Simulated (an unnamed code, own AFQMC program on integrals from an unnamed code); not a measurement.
**The sulfur atom (quintet): quantum Monte Carlo beside coupled cluster, 6-31G**

How near does AFQMC come to the top of the ladder for the sulfur atom (quintet)?

Program: unnamed code, Gaussian basis, and an in-house AFQMC program on its integrals; all values are calculated. Level of theory: 6-31G, frozen cores. These are calculated values, not measurements.

The runs, in order: Full CI; PBE (unrestricted); r2SCAN (unrestricted); PBE0 (unrestricted); B3LYP (unrestricted); wB97M-V (unrestricted); B2PLYP (unrestricted); CCSD(T) on ROHF; CCSDT(Q) on ROHF; CCSDTQ on ROHF; Phaseless AFQMC, CISD trial on ROHF; Phaseless AFQMC, single-determinant trial on ROHF; Free-projection AFQMC, CISD trial on ROHF; Free-projection AFQMC, first-order trial on ROHF; Phaseless AFQMC, first-order trial on ROHF; CCSD(T) on UHF; CCSDT(Q) on UHF; CCSDTQ on UHF; Phaseless AFQMC, CISD trial on UHF; Phaseless AFQMC, single-determinant trial on UHF; Free-projection AFQMC, CISD trial on UHF; Free-projection AFQMC, first-order trial on UHF; Phaseless AFQMC, first-order trial on UHF.

11 further runs of the same task are left out: 4 that didn't finish, 7 set aside as unsound or not needed.

## (1) The atom

A free atom, in its lowest state of this spin that the program finds.

1 atom, charge 0, spin multiplicity 5.

## (2) Full CI

File in.yaml:

```yaml
crystal:
  periodic: [false, false, false]
  atoms:
    - {symbol: S, position_ang: [0.000000, 0.000000, 0.000000]}
basis:
  gaussian: {orbitals: 6-31G}
magnetization: {spin_polarized: false, initial_magnetization: 4}
correlation: {method: fci, electrons: outside_noble_gas}
```

The run is started by

```
dft run in.yaml --threads 1 --pin off --events-out ev --progress --plain --max-ram 1382MiB
```

The program printed, shortened:

```text
Functional definition: HF
  name "HF"
  cite "Fock, Z. Phys. 61, 126 (1930) doi:10.1007/BF01340294"
  parent pbe
[...]
78 factors; integrals over basis functions are off by at most 2.1e-8 eV
[...]
mean field -10804.37232336 eV, -397.0533594169 hartree, gradient 6.1e-7 eV, S^2 6.000000; 2 other end points of the search recorded, 0 dependent functions left out
[...]
5 core orbitals not correlated: weight in the atoms' cores, before any rotation towards them, 1.000 or more for the frozen orbitals, at most 0.000 for the correlated occupied ones
reference -10804.37232336 eV, -397.0533594169 hartree; 5, 1 occupied and 3, 7 virtual orbitals, 78 factors
state -10805.27192248 eV, -397.0864190748 hartree
Total energy: -10805.27192248 eV, -397.0864190748 hartree
```

It took 0.64 s on 1 thread of Arm Neoverse V1, shared host.

From the report: 64 determinants, symmetry Au.

## (3) PBE (unrestricted)

File in.yaml:

```yaml
crystal:
  periodic: [false, false, false]
  atoms:
    - {symbol: S, position_ang: [0.000000, 0.000000, 0.000000]}
basis:
  gaussian: {orbitals: 6-31G}
magnetization: {spin_polarized: true, initial_magnetization: 4}
hamiltonian: {xc: {name: PBE}}
output: {orbitals: {seedname: orbitals}}
```

Launched as before.

The program printed, shortened:

```text
Functional definition: PBE
  name "PBE"
  cite "Perdew, Burke & Ernzerhof, Phys. Rev. Lett. 77, 3865 (1996) doi:10.1103/PhysRevLett.77.3865"
  parent pbe
[...]
59 factors; integrals over basis functions are off by at most 1.2e-4 eV
[...]
a density is far from that of the atoms, so the factors are made again for it
61 factors; integrals over basis functions are off by at most 1.8e-5 eV
mean field -10816.08434186 eV, -397.4837681582 hartree, gradient 1.6e-5 eV, S^2 6.000002; 0 other end points of the search recorded, 0 dependent functions left out
reference -10816.08436809 eV, -397.4837691219 hartree; 10, 6 occupied and 3, 7 virtual orbitals, 61 factors
Total energy: -10816.08436809 eV, -397.4837691219 hartree
```

Run time: 0.3 s. Hardware: 1 thread of Arm Neoverse V1, shared host.

From the report: ⟨S²⟩ of the determinant 6.000 (pure quintet: 6.00).

## (4) r2SCAN (unrestricted)

Changes to in.yaml since step 3:

```diff
@@ -7,3 +7,2 @@
 magnetization: {spin_polarized: true, initial_magnetization: 4}
-hamiltonian: {xc: {name: PBE}}
-output: {orbitals: {seedname: orbitals}}
+hamiltonian: {xc: {name: r2SCAN}}
```

Launched as before.

The program printed, shortened:

```text
Functional definition: r2SCAN
  name "r2SCAN"
  cite "Furness, Kaplan, Ning, Perdew & Sun, J. Phys. Chem. Lett. 11, 8208 (2020) doi:10.1021/acs.jpclett.0c02405"
  cite "Furness, Kaplan, Ning, Perdew & Sun, J. Phys. Chem. Lett. 11, 9248 (2020) doi:10.1021/acs.jpclett.0c03077"
  parent r2scan
[...]
59 factors; integrals over basis functions are off by at most 1.2e-4 eV
[...]
a density is far from that of the atoms, so the factors are made again for it
61 factors; integrals over basis functions are off by at most 1.8e-5 eV
mean field -10819.76302137 eV, -397.6189571364 hartree, gradient 2.6e-6 eV, S^2 6.000006; 0 other end points of the search recorded, 0 dependent functions left out
reference -10819.76302789 eV, -397.6189573760 hartree; 10, 6 occupied and 3, 7 virtual orbitals, 61 factors
Total energy: -10819.76302789 eV, -397.6189573760 hartree
```

Run time: 0.94 s. Hardware: 1 thread of Arm Neoverse V1, shared host.

From the report: ⟨S²⟩ of the determinant 6.000 (pure quintet: 6.00).

## (5) PBE0 (unrestricted)

Changes to in.yaml since step 4:

```diff
@@ -7,2 +7,3 @@
 magnetization: {spin_polarized: true, initial_magnetization: 4}
-hamiltonian: {xc: {name: r2SCAN}}
+hamiltonian: {xc: {name: PBE0}}
+output: {orbitals: {seedname: orbitals}}
```

The command is unchanged.

The program printed, shortened:

```text
Functional definition: PBE0
  name "PBE0"
  cite "Adamo & Barone, J. Chem. Phys. 110, 6158 (1999) doi:10.1063/1.478522"
  cite "Perdew, Burke & Ernzerhof, Phys. Rev. Lett. 77, 3865 (1996) doi:10.1103/PhysRevLett.77.3865"
  parent pbe
[...]
59 factors; integrals over basis functions are off by at most 1.2e-4 eV
[...]
a density is far from that of the atoms, so the factors are made again for it
61 factors; integrals over basis functions are off by at most 1.8e-5 eV
mean field -10816.94289901 eV, -397.5153195515 hartree, gradient 2.3e-5 eV, S^2 6.000000; 0 other end points of the search recorded, 0 dependent functions left out
reference -10816.94291869 eV, -397.5153202744 hartree; 10, 6 occupied and 3, 7 virtual orbitals, 61 factors
Total energy: -10816.94291869 eV, -397.5153202744 hartree
```

Wall time 0.31 s (1 thread of Arm Neoverse V1, shared host).

From the report: ⟨S²⟩ of the determinant 6.000 (pure quintet: 6.00).

## (6) B3LYP (unrestricted)

Changes to in.yaml since step 5:

```diff
@@ -7,3 +7,2 @@
 magnetization: {spin_polarized: true, initial_magnetization: 4}
-hamiltonian: {xc: {name: PBE0}}
-output: {orbitals: {seedname: orbitals}}
+hamiltonian: {xc: {name: B3LYP}}
```

Same command.

The program printed, shortened:

```text
Functional definition: B3LYP
  name "B3LYP"
  cite "Stephens, Devlin, Chabalowski & Frisch, J. Phys. Chem. 98, 11623 (1994) doi:10.1021/j100096a001"
  cite "Becke, Phys. Rev. A 38, 3098 (1988) doi:10.1103/PhysRevA.38.3098"
  cite "Lee, Yang & Parr, Phys. Rev. B 37, 785 (1988) doi:10.1103/PhysRevB.37.785"
  cite "Vosko, Wilk & Nusair, Can. J. Phys. 58, 1200 (1980) doi:10.1139/p80-159"
[...]
59 factors; integrals over basis functions are off by at most 1.2e-4 eV
[...]
a density is far from that of the atoms, so the factors are made again for it
61 factors; integrals over basis functions are off by at most 1.8e-5 eV
mean field -10821.10535852 eV, -397.6682871170 hartree, gradient 2.2e-5 eV, S^2 6.000000; 0 other end points of the search recorded, 0 dependent functions left out
reference -10821.10552306 eV, -397.6682931639 hartree; 10, 6 occupied and 3, 7 virtual orbitals, 61 factors
Total energy: -10821.10552306 eV, -397.6682931639 hartree
```

It took 0.33 s on 1 thread of Arm Neoverse V1, shared host.

From the report: ⟨S²⟩ of the determinant 6.000 (pure quintet: 6.00).

## (7) wB97M-V (unrestricted)

Changes to in.yaml since step 6:

```diff
@@ -7,2 +7,3 @@
 magnetization: {spin_polarized: true, initial_magnetization: 4}
-hamiltonian: {xc: {name: B3LYP}}
+hamiltonian: {xc: {name: wB97M-V}}
+output: {orbitals: {seedname: orbitals}}
```

Launched as before.

The program printed, shortened:

```text
Functional definition: wB97M-V
  name "wB97M-V"
  cite "Mardirossian & Head-Gordon, J. Chem. Phys. 144, 214110 (2016) doi:10.1063/1.4952647"
  cite "Becke, J. Chem. Phys. 107, 8554 (1997) doi:10.1063/1.475007"
  cite "Vydrov & Van Voorhis, J. Chem. Phys. 133, 244103 (2010) doi:10.1063/1.3521275"
  # Of w^i u^j: cxij and so on, Table III.
[...]
  gx(w, u) = 1 - cx + cx01*u + cx10*w
[...]
61 factors; integrals over basis functions are off by at most 1.8e-5 eV
28 factors; integrals over basis functions are off by at most 1.4e-5 eV
[...]
mean field -10820.20544934 eV, -397.6352160647 hartree, gradient 7.5e-7 eV, S^2 6.000001; 0 other end points of the search recorded, 0 dependent functions left out
reference -10820.20546909 eV, -397.6352167905 hartree; 10, 6 occupied and 3, 7 virtual orbitals, 61 factors
Total energy: -10820.20546909 eV, -397.6352167905 hartree
```

Wall time 1.3 s (1 thread of Arm Neoverse V1, shared host).

From the report: ⟨S²⟩ of the determinant 6.000 (pure quintet: 6.00).

## (8) B2PLYP (unrestricted)

File in.yaml:

```yaml
crystal:
  periodic: [false, false, false]
  atoms:
    - {symbol: S, position_ang: [0.000000, 0.000000, 0.000000]}
basis:
  gaussian: {orbitals: 6-31G}
magnetization: {spin_polarized: true, initial_magnetization: 4}
hamiltonian: {xc: {name: B2PLYP}}
correlation: {electrons: outside_noble_gas}
```

Launched as before.

The program printed:

```text
Functional definition: B2PLYP
  name "B2PLYP"
  cite "Grimme, J. Chem. Phys. 124, 034108 (2006) doi:10.1063/1.2148954"
  cite "Becke, Phys. Rev. A 38, 3098 (1988) doi:10.1103/PhysRevA.38.3098"
  cite "Lee, Yang & Parr, Phys. Rev. B 37, 785 (1988) doi:10.1103/PhysRevB.37.785"
  parameter a = 0.53
  parameter c = 0.27
  exchange = (1 - a)*b88_x + a*exact_x
  correlation = (1 - c)*lyp_c + c*(mp2_os + mp2_ss)
59 factors; integrals over basis functions are off by at most 1.2e-4 eV
mean field evaluation 1: about -10816.0333 eV, gradient 2.6e0 eV
mean field evaluation 2: about -10816.2157 eV, gradient 2.5e0 eV
mean field evaluation 4: about -10816.2710 eV, gradient 9.7e-2 eV
mean field evaluation 8: about -10816.2711 eV, gradient 1.6e-4 eV
a density is far from that of the atoms, so the factors are made again for it
61 factors; integrals over basis functions are off by at most 1.8e-5 eV
mean field evaluation 16: about -10816.0333 eV, gradient 2.6e0 eV
mean field -10816.27040531 eV, -397.4906058637 hartree, gradient 6.0e-7 eV, S^2 6.000000; 1 other end points of the search recorded, 0 dependent functions left out
5 core orbitals not correlated: weight in the atoms' cores, before any rotation towards them, 1.000 or more for the frozen orbitals, at most 0.000 for the correlated occupied ones
reference -10816.27050949 eV, -397.4906096923 hartree; 5, 1 occupied and 3, 7 virtual orbitals, 61 factors
second order -0.65996504 eV of doubles, -0.00000000 eV of singles
Total energy: -10816.44870005 eV, -397.4971580746 hartree
```

It took 1 s on 1 thread of Arm Neoverse V1, shared host.

From the report: ⟨S²⟩ of the determinant 6.000 (pure quintet: 6.00).

## (9) CCSD(T) on ROHF

File in.yaml:

```yaml
crystal:
  periodic: [false, false, false]
  atoms:
    - {symbol: S, position_ang: [0.000000, 0.000000, 0.000000]}
basis:
  gaussian: {orbitals: 6-31G}
magnetization: {spin_polarized: false, initial_magnetization: 4}
correlation: {method: ccsd_t, electrons: outside_noble_gas, hamiltonian_folder: ham}
```

Same command.

The program printed, shortened:

```text
Functional definition: HF
  name "HF"
  cite "Fock, Z. Phys. 61, 126 (1930) doi:10.1007/BF01340294"
  parent pbe
[...]
59 factors; integrals over basis functions are off by at most 1.2e-4 eV
[...]
a density is far from that of the atoms, so the factors are made again for it
61 factors; integrals over basis functions are off by at most 1.8e-5 eV
[...]
reference -10804.37228139 eV, -397.0533578747 hartree; 5, 1 occupied and 3, 7 virtual orbitals, 61 factors
second order -0.51152700 eV of doubles, -0.00000000 eV of singles
cycle   1  -0.89091315 eV  change   -7.5e-5 eV  update   2.3e-5
[...]
cycle   3  -0.89097695 eV  change   -1.7e-7 eV  update   3.3e-7
perturbative correction -0.00633960 eV, -0.0002329759 hartree
Total energy: -10805.26959794 eV, -397.0863336495 hartree
```

Wall time 0.3 s (1 thread of Arm Neoverse V1, shared host).

From the report: correlation -0.8973 eV; T1 0.005; largest double amplitude 0.11.

This run also writes the integrals to the folder ham.

## (10) CCSDT(Q) on ROHF

File in.yaml:

```yaml
crystal:
  periodic: [false, false, false]
  atoms:
    - {symbol: S, position_ang: [0.000000, 0.000000, 0.000000]}
basis:
  gaussian: {orbitals: 6-31G}
magnetization: {spin_polarized: false, initial_magnetization: 4}
correlation: {method: ccsdt_q, electrons: outside_noble_gas}
```

The command is unchanged.

The program printed, shortened:

```text
Functional definition: HF
  name "HF"
  cite "Fock, Z. Phys. 61, 126 (1930) doi:10.1007/BF01340294"
  parent pbe
[...]
78 factors; integrals over basis functions are off by at most 2.1e-8 eV
[...]
mean field -10804.37232336 eV, -397.0533594169 hartree, gradient 6.1e-7 eV, S^2 6.000000; 3 other end points of the search recorded, 0 dependent functions left out
[...]
reference -10804.37232336 eV, -397.0533594169 hartree; 5, 1 occupied and 3, 7 virtual orbitals, 78 factors
second order -0.51152810 eV of doubles, -0.00000000 eV of singles
cycle   1  -0.72007533 eV  change   -2.1e-1 eV  update   5.5e-2
[...]
cycle   9  -0.89977175 eV  change   -2.8e-7 eV  update   6.1e-8
perturbative correction 0.00009823 eV, 0.0000036098 hartree
Total energy: -10805.27199688 eV, -397.0864218089 hartree
```

Wall time 0.94 s (1 thread of Arm Neoverse V1, shared host).

From the report: correlation -0.8997 eV; T1 0.004; largest double amplitude 0.11.

## (11) CCSDTQ on ROHF

Changes to in.yaml since step 10:

```diff
@@ -7,2 +7,2 @@
 magnetization: {spin_polarized: false, initial_magnetization: 4}
-correlation: {method: ccsdt_q, electrons: outside_noble_gas}
+correlation: {method: ccsdtq, electrons: outside_noble_gas}
```

Same command.

The program printed, shortened:

```text
Functional definition: HF
  name "HF"
  cite "Fock, Z. Phys. 61, 126 (1930) doi:10.1007/BF01340294"
  parent pbe
[...]
78 factors; integrals over basis functions are off by at most 2.1e-8 eV
[...]
mean field -10804.37232336 eV, -397.0533594169 hartree, gradient 6.1e-7 eV, S^2 6.000000; 3 other end points of the search recorded, 0 dependent functions left out
[...]
5 core orbitals not correlated: weight in the atoms' cores, before any rotation towards them, 1.000 or more for the frozen orbitals, at most 0.000 for the correlated occupied ones
reference -10804.37232336 eV, -397.0533594169 hartree; 5, 1 occupied and 3, 7 virtual orbitals, 78 factors
second order -0.51152810 eV of doubles, -0.00000000 eV of singles
cycle   1  -0.72007534 eV  change   -2.1e-1 eV  update   5.5e-2
[...]
cycle   9  -0.89960484 eV  change   -8.1e-8 eV  update   3.6e-8
Total energy: -10805.27192820 eV, -397.0864192850 hartree
```

It took 4 s on 1 thread of Arm Neoverse V1, shared host.

From the report: correlation -0.8996 eV; T1 0.004; largest double amplitude 0.11.

[end of part 1 of 3]
